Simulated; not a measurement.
# TaGaMo3: from a guess to a relaxed structure, part 2 of 2

Aim: relax a trial structure of TaGaMo3 and see where it ends.

DFT PBE, scalar-relativistic, plane waves, PAW. The steps go on from the part before.

### 4 Spin check on a coarse mesh

File input.yaml:

```yaml
crystal:
  lattice:
    - [4.7522557536, 0.0, 0.0]
    - [0.0, 4.7522557536, 0.0]
    - [0.0, 0.0, 4.7522557536]
  atoms:
    - { symbol: Ta, position: [0.5, 0.5, 0.5] }
    - { symbol: Ga, position: [0.0, 0.0, 0.0] }
    - { symbol: Mo, position: [0.0, 0.5, 0.5], spin: 1.0 }
    - { symbol: Mo, position: [0.5, 0.5, 0.0], spin: 1.0 }
    - { symbol: Mo, position: [0.5, 0.0, 0.5], spin: 1.0 }
basis:
  ecutwfc: 420
kpoints:
  mp_grid: { grid: [4, 4, 4] }
hamiltonian:
  xc: pbe
scf:
  occupations: { method: gaussian, width: 0.1 }
  lower_state_search: "off"
output:
  forces: true
  stress: true
  eigenvalues: true
  populations: true
magnetization:
  spin_polarized: true
```

Started as:

```
dft run input.yaml --threads 1 --pin off --max-ram 2560MiB --backend cpu --events-out ev --progress --plain --runs-dir out
```

Output, shortened:

```text
[...]
SCF converged after 17 iterations
Magnetization: 0.4715 μB (34.2357 up, 33.7643 down)
Absolute magnetization: 0.5351 μB (∫|ρ↑−ρ↓|, with the PAW one-centre terms)
Spin contamination: 0.0055 ħ² per cell (⟨S²⟩ above its minimum at these occupations)
Per-site moments (μB) at R_I (Å): [(-0.00010474497878953484, 0.98015274918), (-0.015206049818050564, 1.3861453110876307), (0.1242588441466677, 0.98015274918), (0.1242588441466676, 0.98015274918), (0.12425884414666746, 0.98015274918)]
Free energy (F): -28574.058865 eV
[...]
E sigma→0 (E₀):  -28574.043642 eV
Entropy (-TS):   -0.030447 eV (-6.089 meV/atom)
Fermi energy:    13.168692 eV
[...]
--- Forces (eV/Å), atoms counted from 1 ---
  atom   1  Ta     0.00000000    -0.00000000    -0.00000000
  atom   2  Ga    -0.00000000     0.00000000    -0.00000000
  atom   3  Mo     0.00000000     0.00000000     0.00000000
  atom   4  Mo     0.00000000     0.00000000     0.00000000
  atom   5  Mo    -0.00000000    -0.00000000     0.00000000
[...]
--- Stress (GPa, compression-positive) ---
        0.345672      -0.000000       0.000000
        0.000000       0.345672       0.000000
        0.000000       0.000000       0.345672
  P = ⅓ Tr σ = 0.3457 GPa (3.457 kbar)
--- Band table (eV; the first three rows and the last of 20) ---
[...]
--- Löwdin populations: 5 sites ---
  site symbol       q [e]    m [muB]
     0     Ta     12.8903    -0.0190
     1     Ga     13.3879    -0.0304
     2     Mo     13.8387     0.1740
     3     Mo     13.8387     0.1740
     4     Mo     13.8387     0.1740
  spilling = 0.003023 (of n_electrons = 68.000000)
```

Run time: 10 s. Hardware: 1 thread of Intel Xeon Platinum 8259CL at 2.50GHz (Skylake/Cascade Lake), shared host; peak memory 0.45 GiB.

Site by site:

```csv
atom,moment in the atom's sphere (μB),Löwdin electrons
Ta1,0.00,12.89
Ga2,-0.02,13.39
Mo3,0.12,13.84
Mo4,0.12,13.84
Mo5,0.12,13.84
```

The Löwdin counts miss 0.21 of the 68 electrons, which the atomic orbitals do not span, so they are no charges.

The same cell is solved with trial moments on Mo. The largest site moment that stays is 0.12 μB and the cell's total 0.47 μB. The workflow keeps spin only above 0.25 μB on a site, so the next run goes without spin, although a moment survived, so a magnetic state may lie a little lower.

### 5 Relaxation on the finer mesh

The end of the coarse run is made exact in the group found at a tolerance of 0.06 Å and reduced to its primitive cell.

File input.yaml:

```yaml
crystal:
  lattice:
    - [4.7522557536, 0.0, 0.0]
    - [0.0, 4.7522557536, 0.0]
    - [0.0, 0.0, 4.7522557536]
  atoms:
    - { symbol: Ta, position: [0.5, 0.5, 0.5] }
    - { symbol: Ga, position: [0.0, 0.0, 0.0] }
    - { symbol: Mo, position: [0.0, 0.5, 0.5] }
    - { symbol: Mo, position: [0.5, 0.5, 0.0] }
    - { symbol: Mo, position: [0.5, 0.0, 0.5] }
basis:
  ecutwfc: 420
kpoints:
  mp_grid: { grid: [8, 8, 8] }
hamiltonian:
  xc: pbe
scf:
  occupations: { method: gaussian, width: 0.1 }
output:
  forces: true
  stress: true
  eigenvalues: true
relax:
  adjacent_minimum: "off"
  f_tol: 0.01
  max_steps: 80
  cell: { stress_tol: 0.05 }
```

Started as:

```
dft run input.yaml --threads 1 --pin off --max-ram 2560MiB --backend cpu --events-out ev --progress --plain --runs-dir out
```

Output:

```text
Warning: RAYON_NUM_THREADS=1 ignored (pool sized by the plan → 1); use --threads N
Engine: dft, x86_64-unknown-linux-gnu
Pseudopotentials: kind: paw
Pseudopotential: Ta, paw, valence charge 13, recommended cutoff 420 eV (normal), Ta.paw
Pseudopotential: Ga, paw, valence charge 13, recommended cutoff 420 eV (normal), Ga.paw
Pseudopotential: Mo, paw, valence charge 14, recommended cutoff 420 eV (normal), Mo.paw
Functional definition: PBE
  parameter kappa = 0.804
  parameter beta = 0.06672455060314922
  exchange = pbe_x(kappa = kappa, mu = beta*pi^2/3)
  correlation = pbe_c(beta = beta)
Crystal: 5 atoms, lattice volume = 107.325 Å³
Basis set: ecut = 420 eV, 2103 PW (Γ), exchange–correlation on 64×64×64 points (8 copies of the dense FFT grid, shifted against one another)
Bands: 41, of which v1, the nominal top of the filled ones, is band 34 counted from 1 (33 counted from 0)
Symmetry: 48 space group operations
Space group: Pm-3m (ITA 221), of the structure as read, at distance tolerance 4.8e-5 Å
k-points: 35 of 512
Non-local potential: Ta, projectors of the file, l = 0: 3, l = 1: 2, l = 2: 2, l = 3: 1
Non-local potential: Ga, projectors of the file, l = 0: 2, l = 1: 2, l = 2: 3, l = 3: 1
Non-local potential: Mo, projectors of the file, l = 0: 3, l = 1: 2, l = 2: 2, l = 3: 1
PAW form: soft (Blöchl's): semilocal exchange-correlation on the pseudo side does not see the compensation charge
PAW one-centre angular grid: Ta, 590 points (default); XC on 64 Gauss nodes
PAW one-centre angular grid: Ga, 590 points (default); XC on 64 Gauss nodes
PAW one-centre angular grid: Mo, 590 points (default); XC on 64 Gauss nodes
Initial density: superposition of atomic densities (neutral atoms: chi_scale 0, normalization atom), corrected by the library's trained network
Initial wavefunctions: pseudopotential atomic-orbital guess
Functional: x = pbe(κ = 0.804, μ = 0.2195149727645171), c = pbe(β = 0.06672455060314922)
SCF iter   1: F=—  HF=-28574.216467 eV  |F-HF|=—  |Δ(HF+E_count)|=         —  Δρ=1.19e-2  dr2=9.29e-2  ethr=1.77e-3  ⟨swp⟩=5.2  Hψ=5692  notcnv=0
preconditioner: auto → Kerker (q_TF=auto, 2.528 Å⁻¹)  [metal: Δε(μ)=0.028 eV  Ē_g=7.010 eV  σ=0.100 eV  W_gap=0.16  n_scr=26 (ndim 8)  ℏωp=21.5 eV  f_vac=0.000  D(μ)=6.35/eV (n_scr^D=80)]
SCF iter   2: F=—  HF=-28574.207291 eV  |F-HF|=—  |Δ(HF+E_count)|=   9.18e-3  Δρ=6.48e-3  dr2=1.97e-2  ethr=1.37e-4  ⟨swp⟩=1.0  Hψ=1715  notcnv=0
SCF iter   3: F=—  HF=-28574.206371 eV  |F-HF|=—  |Δ(HF+E_count)|=   9.20e-4  Δρ=1.14e-3  dr2=9.99e-4  ethr=2.90e-5  ⟨swp⟩=2.1  Hψ=1655  notcnv=0  defer=2
SCF iter   4: F=—  HF=-28574.206494 eV  |F-HF|=—  |Δ(HF+E_count)|=   1.23e-4  Δρ=4.39e-4  dr2=1.22e-4  ethr=1.47e-6  ⟨swp⟩=2.0  Hψ=1975  notcnv=0  defer=2
SCF iter   5: F=—  HF=-28574.206336 eV  |F-HF|=—  |Δ(HF+E_count)|=   1.58e-4  Δρ=1.84e-4  dr2=3.00e-5  ethr=1.80e-7  ⟨swp⟩=2.0  Hψ=1725  notcnv=0  defer=2
SCF iter   6: F=—  HF=-28574.206428 eV  |F-HF|=—  |Δ(HF+E_count)|=   9.21e-5  Δρ=4.33e-5  dr2=1.57e-6  ethr=4.41e-8  ⟨swp⟩=2.0  Hψ=1725  notcnv=0  defer=2
SCF iter   7: F=-28574.206427 eV  HF=-28574.206427 eV  |F-HF|=8.96e-8  |Δ(HF+E_count)|=   2.26e-7  Δρ=9.39e-6  dr2=8.77e-8  ethr=1.47e-10  ⟨swp⟩=6.3  Hψ=5885  notcnv=0
SCF 1 converged in 7 iterations: F = -28574.206427 eV  dr2 = 8.77e-8
relax step   1: F+E_penalty+E_count = -28574.20642740 eV  Δ(F+E_penalty+E_count) = +0.000e0 eV  max|allowed force component| = 5.543e-29 eV/Å  Δτ_max = 0.0000 Å  P = +0.454 GPa  Ω = 107.325 Å³  (7 SCF iters, dr2 threshold 1.00e-7 eV, accepted)
Crystal: 5 atoms, lattice volume = 107.914 Å³
Initial density: handed on by an earlier stage of this run
Initial wavefunctions: those handed on with the density
iter 1 solved again at ethr=3.04e-6 eV; its pass at ethr=3.10e-3 eV (dr2=2.07e-3 eV) is discarded
SCF iter   1: F=—  HF=-28574.207106 eV  |F-HF|=—  |Δ(HF+E_count)|=         —  Δρ=8.83e-4  dr2=2.11e-3  ethr=3.04e-6  ⟨swp⟩=2.4  Hψ=5994  notcnv=0
preconditioner: auto → Kerker (q_TF=auto, 2.526 Å⁻¹)  [metal: Δε(μ)=0.027 eV  Ē_g=7.042 eV  σ=0.100 eV  W_gap=0.15  n_scr=26 (ndim 8)  ℏωp=21.4 eV  f_vac=0.000  D(μ)=6.16/eV (n_scr^D=56)]
SCF iter   2: F=—  HF=-28574.206819 eV  |F-HF|=—  |Δ(HF+E_count)|=   2.87e-4  Δρ=3.54e-4  dr2=3.55e-4  ethr=3.04e-6  ⟨swp⟩=2.0  Hψ=1692  notcnv=0
SCF iter   3: F=—  HF=-28574.206848 eV  |F-HF|=—  |Δ(HF+E_count)|=   2.89e-5  Δρ=6.49e-5  dr2=9.91e-6  ethr=5.22e-7  ⟨swp⟩=2.0  Hψ=1747  notcnv=0
SCF iter   4: F=—  HF=-28574.206847 eV  |F-HF|=—  |Δ(HF+E_count)|=   8.85e-7  Δρ=3.20e-5  dr2=6.70e-7  ethr=1.46e-8  ⟨swp⟩=2.0  Hψ=2049  notcnv=0
iter 5 did not close the SCF: its close was put off for the readings that it lacked (scf_convergence_deferred on its scf_iter line)
SCF iter   5: F=-28574.206846 eV  HF=-28574.206846 eV  |F-HF|=8.72e-8  |Δ(HF+E_count)|=   9.78e-7  Δρ=1.09e-5  dr2=1.88e-7  ethr=9.85e-10  ⟨swp⟩=2.0  Hψ=1794  notcnv=0
SCF iter   6: F=-28574.206846 eV  HF=-28574.206846 eV  |F-HF|=1.46e-8  |Δ(HF+E_count)|=   2.86e-8  Δρ=3.03e-6  dr2=1.00e-8  ethr=2.76e-10  ⟨swp⟩=2.3  Hψ=4828  notcnv=0
SCF 2 converged in 6 iterations: F = -28574.206846 eV  dr2 = 1.00e-8
relax step   2: F+E_penalty+E_count = -28574.20684584 eV  Δ(F+E_penalty+E_count) = -4.184e-4 eV  max|allowed force component| = 1.951e-29 eV/Å  Δτ_max = 0.0000 Å  P = -0.144 GPa  Ω = 107.914 Å³  energy of the carried Pulay correction = -1.451e-4 eV  (6 SCF iters, dr2 threshold 5.00e-7 eV, accepted)
Crystal: 5 atoms, lattice volume = 107.771 Å³
iter 1 solved again at ethr=1.76e-7 eV; its pass at ethr=3.10e-3 eV (dr2=1.19e-4 eV) is discarded
SCF iter   1: F=—  HF=-28574.206876 eV  |F-HF|=—  |Δ(HF+E_count)|=         —  Δρ=2.14e-4  dr2=1.22e-4  ethr=1.76e-7  ⟨swp⟩=2.6  Hψ=6109  notcnv=0
preconditioner: auto → Kerker (q_TF=auto, 2.527 Å⁻¹)  [metal: Δε(μ)=0.027 eV  Ē_g=7.047 eV  σ=0.100 eV  W_gap=0.15  n_scr=26 (ndim 8)  ℏωp=21.5 eV  f_vac=0.000  D(μ)=6.17/eV (n_scr^D=56)]
SCF iter   2: F=—  HF=-28574.206862 eV  |F-HF|=—  |Δ(HF+E_count)|=   1.43e-5  Δρ=8.56e-5  dr2=2.04e-5  ethr=1.76e-7  ⟨swp⟩=2.0  Hψ=1694  notcnv=0
SCF iter   3: F=—  HF=-28574.206946 eV  |F-HF|=—  |Δ(HF+E_count)|=   8.37e-5  Δρ=1.47e-5  dr2=4.96e-7  ethr=3.00e-8  ⟨swp⟩=2.0  Hψ=1740  notcnv=0
iter 4 did not close the SCF: its close was put off for the readings that it lacked (scf_convergence_deferred on its scf_iter line)
SCF iter   4: F=-28574.206945 eV  HF=-28574.206945 eV  |F-HF|=1.90e-8  |Δ(HF+E_count)|=   7.85e-8  Δρ=3.52e-6  dr2=1.48e-8  ethr=7.29e-10  ⟨swp⟩=2.1  Hψ=1979  notcnv=0
iter 5 did not close the SCF: its close was put off for the readings that it lacked (scf_convergence_deferred on its scf_iter line)
SCF iter   5: F=-28574.206945 eV  HF=-28574.206945 eV  |F-HF|=1.20e-8  |Δ(HF+E_count)|=   3.42e-9  Δρ=2.13e-6  dr2=6.63e-9  ethr=2.18e-11  ⟨swp⟩=2.1  Hψ=2035  notcnv=0
SCF iter   6: F=-28574.206945 eV  HF=-28574.206945 eV  |F-HF|=2.18e-11  |Δ(HF+E_count)|=   4.10e-9  Δρ=5.93e-7  dr2=3.43e-10  ethr=9.75e-12  ⟨swp⟩=1.9  Hψ=4016  notcnv=0
SCF 3 converged in 6 iterations: F = -28574.206945 eV  dr2 = 3.43e-10
relax step   3: F+E_penalty+E_count = -28574.20694549 eV  Δ(F+E_penalty+E_count) = -9.966e-5 eV  max|allowed force component| = 1.667e-29 eV/Å  Δτ_max = 0.0000 Å  P = -0.001 GPa  Ω = 107.771 Å³  energy of the carried Pulay correction = -1.101e-4 eV  (6 SCF iters, dr2 threshold 5.18e-8 eV, accepted)
Initial wavefunctions: pseudopotential atomic-orbital guess (no wavefunctions were taken with the density)
iter 1 solved again at ethr=2.41e-8 eV; its pass at ethr=3.10e-3 eV (dr2=1.64e-5 eV) is discarded
SCF iter   1: F=—  HF=-28574.206977 eV  |F-HF|=—  |Δ(HF+E_count)|=         —  Δρ=7.37e-6  dr2=9.89e-9  ethr=2.41e-8  ⟨swp⟩=3.1  Hψ=9794  notcnv=0
preconditioner: auto → Kerker (q_TF=auto, 2.527 Å⁻¹)  [metal: Δε(μ)=0.028 eV  Ē_g=7.047 eV  σ=0.100 eV  W_gap=0.15  n_scr=26 (ndim 8)  ℏωp=21.5 eV  f_vac=0.000  D(μ)=6.16/eV (n_scr^D=56)]
SCF iter   2: F=—  HF=-28574.207065 eV  |F-HF|=—  |Δ(HF+E_count)|=   8.86e-5  Δρ=4.75e-6  dr2=6.27e-9  ethr=1.45e-11  ⟨swp⟩=2.2  Hψ=2688  notcnv=0
SCF iter   3: F=—  HF=-28574.207065 eV  |F-HF|=—  |Δ(HF+E_count)|=   1.72e-9  Δρ=1.30e-6  dr2=4.57e-10  ethr=9.22e-12  ⟨swp⟩=2.0  Hψ=1680  notcnv=0
iter 4 did not close the SCF: its close was put off for the readings that it lacked (scf_convergence_deferred on its scf_iter line)
SCF iter   4: F=-28574.207065 eV  HF=-28574.207065 eV  |F-HF|=3.64e-12  |Δ(HF+E_count)|=  3.02e-10  Δρ=2.78e-7  dr2=4.96e-11  ethr=1.00e-12  ⟨swp⟩=2.9  Hψ=2734  notcnv=0
iter 5 did not close the SCF: its close was put off for the readings that it lacked (scf_convergence_deferred on its scf_iter line)
SCF iter   5: F=-28574.207065 eV  HF=-28574.207065 eV  |F-HF|=7.28e-12  |Δ(HF+E_count)|=  1.82e-11  Δρ=8.97e-8  dr2=6.82e-12  ethr=1.00e-12  ⟨swp⟩=1.0  Hψ=1437  notcnv=0
iter 6 did not close the SCF: its close was put off for the readings that it lacked (scf_convergence_deferred on its scf_iter line)
SCF iter   6: F=-28574.207065 eV  HF=-28574.207065 eV  |F-HF|=1.46e-11  |Δ(HF+E_count)|=  7.28e-12  Δρ=3.97e-8  dr2=1.34e-12  ethr=1.00e-12  ⟨swp⟩=1.0  Hψ=1435  notcnv=0
iter 7 did not close the SCF: its close was put off for the readings that it lacked (scf_convergence_deferred on its scf_iter line)
SCF iter   7: F=-28574.207065 eV  HF=-28574.207065 eV  |F-HF|=3.64e-12  |Δ(HF+E_count)|=  3.64e-12  Δρ=1.24e-8  dr2=1.49e-13  ethr=1.00e-12  ⟨swp⟩=1.0  Hψ=1435  notcnv=0
SCF iter   8: F=-28574.207065 eV  HF=-28574.207065 eV  |F-HF|=7.28e-12  |Δ(HF+E_count)|=  3.64e-12  Δρ=3.30e-9  dr2=1.09e-14  ethr=1.00e-12  ⟨swp⟩=2.0  Hψ=3329  notcnv=0
SCF 4 converged in 8 iterations: F = -28574.207065 eV  dr2 = 1.09e-14
relax step   4: F+E_penalty+E_count = -28574.20706528 eV  Δ(F+E_penalty+E_count) = -1.198e-4 eV  max|allowed force component| = 1.265e-29 eV/Å  Δτ_max = 0.0000 Å  P = -0.001 GPa  Ω = 107.771 Å³  stress off target by 1.20e-3 GPa  SCF on the basis re-selected at this cell (its energy is not comparable with the rows above)  (8 SCF iters)
basis re-selected at this cell: Δ(F+E_penalty+E_count) = -1.198e-4 eV, ΔP = +0.000 GPa vs the last step (what re-selecting the basis moved, of the pressure what is left beyond the Pulay correction that the steps carried, after the strain that the cell walked since its last selection, with what the two solves' SCF thresholds leave and, on support functions, any second-order correction that the steps lacked; it is no measure of the basis error at this ecutwfc). This SCF's stress stands 1.20e-3 GPa from its target on what of the cell is left free (relax.cell.stress_tol is 5.00e-2 GPa) and its largest allowed force component is 1.26e-29 eV/Å (relax.f_tol is 1.00e-2 eV/Å): within both
SCF converged after 8 iterations
Free energy (F): -28574.207065 eV
Harris-Foulkes:  -28574.207065 eV  (|F-HF|=7.28e-12)
Internal energy: -28574.176275 eV  (E = F + TS)
E sigma→0 (E₀):  -28574.191670 eV
Entropy (-TS):   -0.030790 eV (-6.158 meV/atom)
Fermi energy:    13.114974 eV
--- Per-component energies (eV) ---
  E_band       = -656.429891
  E_kinetic    = 1803.152742
  E_local      = -6344.828596  (includes V_loc(G=0)·N_el)
  E_nonlocal   = 883.074462
  E_hartree    = 2452.503468
  E_xc         = -829.848904
  E_vxc        = -938.041371  (∫ρ·V_xc dr)
  E_paw        = -19995.828024  (= ΣΔE_a)
  E_vpaw       = -964.794253  (= ΣTr[D̂ρ^β])
  E_aug_tail   = 0.000195  (compensation charges beyond the density's cutoff)
  E_ewald      = -6542.401620
  E_smearing   = -0.030790  (= −TS)
  E_closure    = 0.000000  (closes the sum)
  Σ components = -28574.207065   (vs F -28574.207065, Δ=0.00e0)
--- Forces (eV/Å), atoms counted from 1 ---
  atom   1  Ta     0.00000000     0.00000000    -0.00000000
  atom   2  Ga    -0.00000000    -0.00000000    -0.00000000
  atom   3  Mo    -0.00000000     0.00000000    -0.00000000
  atom   4  Mo    -0.00000000     0.00000000    -0.00000000
  atom   5  Mo     0.00000000     0.00000000    -0.00000000
  max |Σ_I F_I| component: 1.25e-29 eV/Å
--- Stress (GPa, compression-positive) ---
       -0.001201       0.000000      -0.000000
        0.000000      -0.001201       0.000000
       -0.000000       0.000000      -0.001201
  P = ⅓ Tr σ = -0.0012 GPa (-0.012 kbar)
--- Band table (eV; the first three rows and the last of 35) ---
  k-point 0: bands = ["-53.9122", "-47.8564", "-47.8564", "-47.8507", "-23.1014", "-23.1014", "-23.1014", "-21.9280", "-21.9280", "-21.9280", "-21.9249", "-21.9249", "-21.9249", "-19.6118", "-19.6118", "-19.6118", "-1.6482", "-1.6482", "-1.6482", "-1.6465", "-1.6465", "5.9348", "8.5729", "8.5729", "8.5729", "8.8667", "9.2024", "9.2024", "11.1968", "11.1968", "13.1916", "13.1916", "13.1916", "13.4237", "13.4237", "13.4237", "14.4275", "14.6203", "14.6203", "14.6203", "14.7169"]
  k-point 1: bands = ["-53.9115", "-47.8576", "-47.8564", "-47.8513", "-23.0986", "-23.0986", "-23.0073", "-21.9296", "-21.9296", "-21.9283", "-21.9266", "-21.9257", "-21.9257", "-19.7388", "-19.6135", "-19.6135", "-1.6481", "-1.6480", "-1.6480", "-1.6463", "-1.6458", "6.0497", "8.5888", "8.6816", "8.6816", "8.8760", "9.2142", "9.4592", "11.0715", "11.2883", "12.7943", "12.7943", "12.9728", "13.1419", "13.6463", "13.6463", "14.6023", "14.6205", "14.7453", "14.7453", "14.8421"]
  k-point 2: bands = ["-53.9098", "-47.8612", "-47.8564", "-47.8521", "-23.0919", "-23.0919", "-22.7443", "-21.9350", "-21.9350", "-21.9335", "-21.9288", "-21.9262", "-21.9262", "-20.0779", "-19.6176", "-19.6176", "-1.6480", "-1.6476", "-1.6476", "-1.6458", "-1.6441", "6.3701", "8.6281", "8.7267", "8.9768", "8.9768", "9.2415", "10.3037", "10.6923", "11.5503", "12.3875", "12.3875", "12.6901", "13.0229", "13.3831", "13.3831", "14.2720", "14.6212", "14.9411", "15.3366", "15.3366"]
  k-point 34: bands = ["-53.8979", "-47.8670", "-47.8670", "-47.8670", "-22.1928", "-22.0927", "-22.0927", "-22.0148", "-22.0148", "-22.0148", "-21.8737", "-21.8737", "-21.8737", "-20.8030", "-20.8030", "-20.8030", "-1.6500", "-1.6500", "-1.6500", "-1.6397", "-1.6397", "7.4966", "10.4519", "10.4519", "10.4519", "11.0894", "11.0894", "11.0894", "12.0476", "12.0476", "12.0476", "12.7885", "13.1921", "13.1921", "13.1921", "13.7217", "13.7217", "13.9044", "14.4936", "14.4936", "14.4936"]
--- Relaxed structure (3 steps of the walk, 3 accepted, 1 SCFs on fresh bases) ---
  F+E_penalty+E_count = -28574.20706528 eV   max|allowed force component| = 1.265e-29 eV/Å   (the final SCF, on the basis selected at the relaxed cell)
  cell:  # Å, volume = 107.7715 Å³
    - [4.758842114521554, 6.419766481290786e-35, -1.1234591342258874e-34]
    - [1.2839532962581572e-34, 4.758842114521554, 0.0]
    - [1.6049416203226965e-35, 0.0, 4.758842114521554]
  atoms:
    - { symbol: Ta, position: [0.5, 0.5, 0.5] }
    - { symbol: Ga, position: [-7.598746433555646e-37, -5.14498456511997e-38, 7.915360868333204e-38] }
    - { symbol: Mo, position: [7.1765938535041505e-37, 0.5, 0.5] }
    - { symbol: Mo, position: [0.5, 0.5, -5.276907245760226e-38] }
    - { symbol: Mo, position: [0.5, 5.408829930332266e-38, 0.5] }
```

Wall time 38 s (1 thread of Intel Xeon Platinum 8259CL at 2.50GHz (Skylake/Cascade Lake), shared host); peak memory 0.49 GiB.

Step by step:

```
step  energy from step 1 (eV/cell)  largest force component (eV/Å)  pressure (GPa)  volume (Å³)
   1                        0.0000                          0.0000            0.45       107.32
   2                       -0.0004                          0.0000           -0.14       107.91
   3                       -0.0005                          0.0000            0.00       107.77
   4                       -0.0006                          0.0000            0.00       107.77
```

Step 1 is the start. Step 4 repeats the geometry before it on a plane-wave basis chosen anew for that cell, so its energy need not be comparable with the rows above.

|  | before | after | change |
| --- | --- | --- | --- |
| a (Å) | 4.752 | 4.759 | +0.1 % |
| b (Å) | 4.752 | 4.759 | +0.1 % |
| c (Å) | 4.752 | 4.759 | +0.1 % |
| volume (Å³/atom) | 21.46 | 21.55 | +0.4 % |
| shortest distance (Å) | 2.376 | 2.379 | +0.1 % |
| space group (0.01 Å) | Pm-3m | Pm-3m | same |

Forces and stress were held to the start's 48 operations: a distortion of lower symmetry was not tested.

### 6 Outcome

This closing draws on all 2 parts. Changes of volume or cell count from the first structure of part 1.

| quantity | value |
| --- | --- |
| symmetry at the end (tolerance 0.05 Å) | space group Pm-3m (No. 221) |
| conventional cell | a = 4.759 Å, b = 4.759 Å, c = 4.759 Å, α = 90.00°, β = 90.00°, γ = 90.00° |
| volume | 21.55 Å³/atom |
| energy over the elements | +1.83 eV/atom |
| gap on the mesh | none (metal) |

What this shows: The space group Pm-3m (No. 221) is kept, and the volume per atom grows by 48.4 % from the first guess. With a positive formation energy it can't be a ground state. No finished test with a distortion of lower symmetry is shown, so the end may be a saddle point. Spin-orbit coupling is left out for Ta. Other magnetic orders were not searched.
